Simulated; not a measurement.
**C2H6Cl2GaN: inputs that go wrong**

3 inputs were typed for C2H6Cl2GaN. Each is run as it stands; the log then has to tell whether the result can be used.

The runs use an electronic-structure code, Gaussian basis; the settings change from run to run.

### 1 The geometry

An earlier PBE0-D4 in a triple-zeta def2 set relaxation fixed the geometry.

SMILES `C[N](C)[Ga]([Cl])[Cl]`, 12 atoms, charge 0, spin multiplicity 1.

Atoms are counted from 1 here; the program's logs count them from 0.

Bond lengths: C1–N2 1.442 Å, C1–H7 1.098 Å, C1–H8 1.098 Å, C1–H9 1.091 Å, N2–C3 1.442 Å, N2–Ga4 1.797 Å, C3–H10 1.091 Å, C3–H11 1.098 Å, C3–H12 1.098 Å, Ga4–Cl5 2.127 Å, Ga4–Cl6 2.127 Å. Angles: N2–C1–H7 111.2°, N2–C1–H8 111.2°, N2–C1–H9 110.9°, H7–C1–H8 107.5°, H7–C1–H9 108.0°, H8–C1–H9 108.0°, C1–N2–C3 114.3°, C1–N2–Ga4 122.9°, C3–N2–Ga4 122.9°, N2–C3–H10 110.9°, N2–C3–H11 111.2°, N2–C3–H12 111.2°, H10–C3–H11 108.0°, H10–C3–H12 108.0°, H11–C3–H12 107.5°, N2–Ga4–Cl5 120.5°, N2–Ga4–Cl6 120.5°, Cl5–Ga4–Cl6 118.9°.

### 2 Try 1

in.yaml reads:

```yaml
crystal:
  periodic: [false, false, false]
  atoms:
    - {symbol: C, position_ang: [-0.630172, -0.713229, 1.530342]}
    - {symbol: N, position_ang: [-0.000421, 0.000377, -0.000343]}
    - {symbol: C, position_ang: [1.228285, -1.016055, -0.840587]}
    - {symbol: Ga, position_ang: [-0.687163, 1.986759, -0.792471]}
    - {symbol: Cl, position_ang: [0.305113, 2.952813, -3.062299]}
    - {symbol: Cl, position_ang: [-2.506166, 3.410809, 0.524015]}
    - {symbol: H, position_ang: [0.381396, -0.915736, 2.436379]}
    - {symbol: H, position_ang: [-1.230072, -1.926936, 1.301850]}
    - {symbol: H, position_ang: [-1.552509, 0.109781, 2.106854]}
    - {symbol: H, position_ang: [1.656164, -0.413016, -1.986740]}
    - {symbol: H, position_ang: [0.711767, -2.243361, -1.175410]}
    - {symbol: H, position_ang: [2.323765, -1.232193, -0.041591]}
basis:
  gaussian: {orbitals: def2-SVP, final_grid: {core_spheres: 1, valence_spheres: 1, degree: 1}}
total_charge: -1
magnetization: {spin_polarized: true, initial_magnetization: 1}
hamiltonian: {xc: {name: r2SCAN}}
output: {forces: true}
```

Launch:

```console
$ dft run in.yaml --threads 4 --pin off --events-out ev --progress --plain --max-ram 11315MiB
```

Log (excerpt; [...] marks lines left out):

```text
Functional definition: r2SCAN
  name "r2SCAN"
  cite "Furness, Kaplan, Ning, Perdew & Sun, J. Phys. Chem. Lett. 11, 8208 (2020) doi:10.1021/acs.jpclett.0c02405"
  cite "Furness, Kaplan, Ning, Perdew & Sun, J. Phys. Chem. Lett. 11, 9248 (2020) doi:10.1021/acs.jpclett.0c03077"
  parent r2scan
[...]
1581 factors; their error is unknown
[...]
a density is far from that of the atoms, so the factors are made again for it
1564 factors; integrals over basis functions are off by at most 5.4e-4 eV
[...]
mean field -81369.55246981 eV, -2990.2758990017 hartree, gradient 3.0e-6 eV, S^2 5.069307; 9 other end points of the search recorded, 0 dependent functions left out
[...]
reference -81369.55253229 eV, -2990.2759012980 hartree; 46, 45 occupied and 94, 95 virtual orbitals, 1564 factors
Total energy: -81369.55253229 eV, -2990.2759012980 hartree
Atom 0 at    -0.630172    -0.713229     1.530342 Å, force   -19.810837    10.945452    18.352164 eV/Å
Atom 1 at    -0.000421     0.000377    -0.000343 Å, force   101.104452  -293.482791   117.871386 eV/Å
Atom 2 at     1.228285    -1.016055    -0.840587 Å, force    12.000782     5.807006   -22.270041 eV/Å
Atom 3 at    -0.687163     1.986759    -0.792471 Å, force   -92.855004   265.543157  -104.715279 eV/Å
Atom 4 at     0.305113     2.952813    -3.062299 Å, force     3.550340     4.975857    -9.414732 eV/Å
Atom 5 at    -2.506166     3.410809     0.524015 Å, force    -6.034217     5.667174     3.590630 eV/Å
Atom 6 at     0.381396    -0.915736     2.436379 Å, force     2.542220    -0.758289     0.581003 eV/Å
Atom 7 at    -1.230072    -1.926936     1.301850 Å, force    -0.094438    -2.391824    -1.281774 eV/Å
Atom 8 at    -1.552509     0.109781     2.106854 Å, force    -1.385940     2.839294    -0.543993 eV/Å
Atom 9 at     1.656164    -0.413016    -1.986740 Å, force     1.333453     3.086671    -4.628716 eV/Å
Atom 10 at     0.711767    -2.243361    -1.175410 Å, force    -1.013384    -1.631678     0.640365 eV/Å
Atom 11 at     2.323765    -1.232193    -0.041591 Å, force     0.662574    -0.600029     1.818987 eV/Å
Dipole moment:     0.865829    -2.907377     1.358160 e Å
```

Run time: 49 s. Hardware: 4 threads of AMD EPYC 9R45, shared host; peak memory 0.45 GiB.

What is wrong: The run converged, but a converged run isn't a right one. The integration grid is far too coarse. It also asks for charge -1 and multiplicity 2, another species or state than the molecule above. Its coordinates are also moved off the relaxed structure (shortest distance 1.36 Å, against 1.09 Å), and have to be restored too. Its energy carries the error of the grid. Cure: drop final_grid and take the default grid, and set charge and spin to those of the species named.

### 3 Try 2

in.yaml reads:

```yaml
crystal:
  periodic: [false, false, false]
  atoms:
    - {symbol: C, position_ang: [-0.952682, -1.078246, 2.313543]}
    - {symbol: N, position_ang: [-0.000637, 0.000570, -0.000519]}
    - {symbol: C, position_ang: [1.856898, -1.536053, -1.270784]}
    - {symbol: Ga, position_ang: [-1.038840, 3.003546, -1.198042]}
    - {symbol: Cl, position_ang: [0.461264, 4.464008, -4.629527]}
    - {symbol: Cl, position_ang: [-3.788775, 5.156397, 0.792196]}
    - {symbol: H, position_ang: [0.576588, -1.384393, 3.683273]}
    - {symbol: H, position_ang: [-1.859599, -2.913107, 1.968113]}
    - {symbol: H, position_ang: [-2.347055, 0.165965, 3.185102]}
    - {symbol: H, position_ang: [2.503759, -0.624390, -3.003517]}
    - {symbol: H, position_ang: [1.076036, -3.391472, -1.776962]}
    - {symbol: H, position_ang: [3.513025, -1.862806, -0.062876]}
basis:
  gaussian: {orbitals: def2-TZVP}
magnetization: {spin_polarized: true, initial_magnetization: 2}
hamiltonian: {xc: {name: revPBE}, dispersion: d3bjatm}
```

The command is unchanged.

Log:

```text
Functional definition: revPBE
  name "revPBE"
  cite "Zhang & Yang, Phys. Rev. Lett. 80, 890 (1998) doi:10.1103/PhysRevLett.80.890"
  cite "Perdew, Burke & Ernzerhof, Phys. Rev. Lett. 77, 3865 (1996) doi:10.1103/PhysRevLett.77.3865"
  parameter kappa = 1.245
  parameter beta = 0.06672455060314922
  exchange = pbe_x(kappa = kappa, mu = beta*pi^2/3)
  correlation = pbe_c(beta = beta)
1659 factors; their error is unknown
mean field evaluation 1: about -81032.4761 eV, gradient 4.4e1 eV
mean field evaluation 2: about -80506.2043 eV, gradient 1.4e2 eV
mean field evaluation 4: about -81021.9713 eV, gradient 6.1e1 eV
mean field evaluation 8: about -81046.9904 eV, gradient 8.6e-1 eV
mean field evaluation 16: about -81047.1717 eV, gradient 8.2e-2 eV
mean field evaluation 32: about -81047.1360 eV, gradient 2.0e0 eV
mean field evaluation 64: about -81047.1783 eV, gradient 1.5e-2 eV
mean field evaluation 96: about -81047.1791 eV, gradient 2.4e-6 eV
mean field evaluation 128: about -81047.1625 eV, gradient 1.4e0 eV
mean field evaluation 160: about -81047.1775 eV, gradient 3.7e-1 eV
mean field evaluation 192: about -81046.8665 eV, gradient 6.3e-1 eV
mean field evaluation 224: about -81046.8708 eV, gradient 6.3e-1 eV
mean field evaluation 256: about -81042.6590 eV, gradient 1.3e1 eV
mean field evaluation 288: about -81047.1782 eV, gradient 5.8e-3 eV
Error: SIGTERM received: run cancelled behind 319 evaluations of the mean field
```

It took 91 s on 4 threads of AMD EPYC 9R45, shared host.

**Diagnosis.** The run hit its time limit. The coordinates are in bohr but typed as ångström. The shortest distance is 2.06 Å (C3–H10), against 1.09 Å in the relaxed molecule. It also asks for charge 0 and multiplicity 3, another species or state than the molecule above. Cure: take the coordinates from the file in ångström, and set charge and spin to those of the species named.

### 4 Try 3

in.yaml reads:

```yaml
crystal:
  periodic: [true, true, true]
  atoms:
    - {symbol: C, position_ang: [-0.529344, -0.599112, 1.285487]}
    - {symbol: N, position_ang: [-0.000354, 0.000317, -0.000288]}
    - {symbol: C, position_ang: [1.031759, -0.853486, -0.706093]}
    - {symbol: Ga, position_ang: [-0.577217, 1.668878, -0.665675]}
    - {symbol: Cl, position_ang: [0.256295, 2.480363, -2.572331]}
    - {symbol: Cl, position_ang: [-2.105179, 2.865079, 0.440173]}
    - {symbol: H, position_ang: [0.320373, -0.769219, 2.046559]}
    - {symbol: H, position_ang: [-1.033260, -1.618626, 1.093554]}
    - {symbol: H, position_ang: [-1.304108, 0.092216, 1.769757]}
    - {symbol: H, position_ang: [1.391178, -0.346934, -1.668862]}
    - {symbol: H, position_ang: [0.597884, -1.884423, -0.987344]}
    - {symbol: H, position_ang: [1.951963, -1.035042, -0.034936]}
basis:
  gaussian: {orbitals: 6-31G, nuclear_model: gaussian}
hamiltonian: {xc: {name: B2PLYP}}
```

Launched as before.

Log:

```text
Error: YAML parse error: error: line 2 column 3: crystal: missing field `lattice` (a structure is typed as `lattice` and `atoms`, a molecule's as `atoms` in Å alone, or read from a run's directory, `checkpoint`)
 --> <input>:2:3
  |
1 | crystal:
2 |   periodic: [true, true, true]
  |   ^ crystal: missing field `lattice` (a structure is typed as `lattice` and `atoms`, a molecule's as `atoms` in Å alone, or read from a run's directory, `checkpoint`)
3 |   atoms:
4 |     - {symbol: C, position_ang: [-0.529344, -0.599112, 1.285487]}
  |
```

Wall time 0.05 s (4 threads of AMD EPYC 9R45, shared host).

What is wrong: Refused before any calculation. The molecule is marked periodic without a cell. Its coordinates are also moved off the relaxed structure (shortest distance 1.15 Å, against 1.09 Å), and have to be restored too. To mend it, set periodic to false, or give a lattice.

### 5 Summary

```tsv
try	level	ended	cause	time
1	r2SCAN/def2-SVP	converged	the integration grid is far too coarse	49 s
2	revPBE/def2-TZVP	timeout	the coordinates are in bohr but typed as ångström	91 s
3	B2PLYP/6-31G	refused	the molecule is marked periodic without a cell	0.05 s
```

**Reading.** 1 converged, 1 timeout, 1 refused. A refusal costs next to no computing time. The dangerous case is the input that converges on a wrong geometry, charge, spin, basis or grid: often only a look at the input shows it.
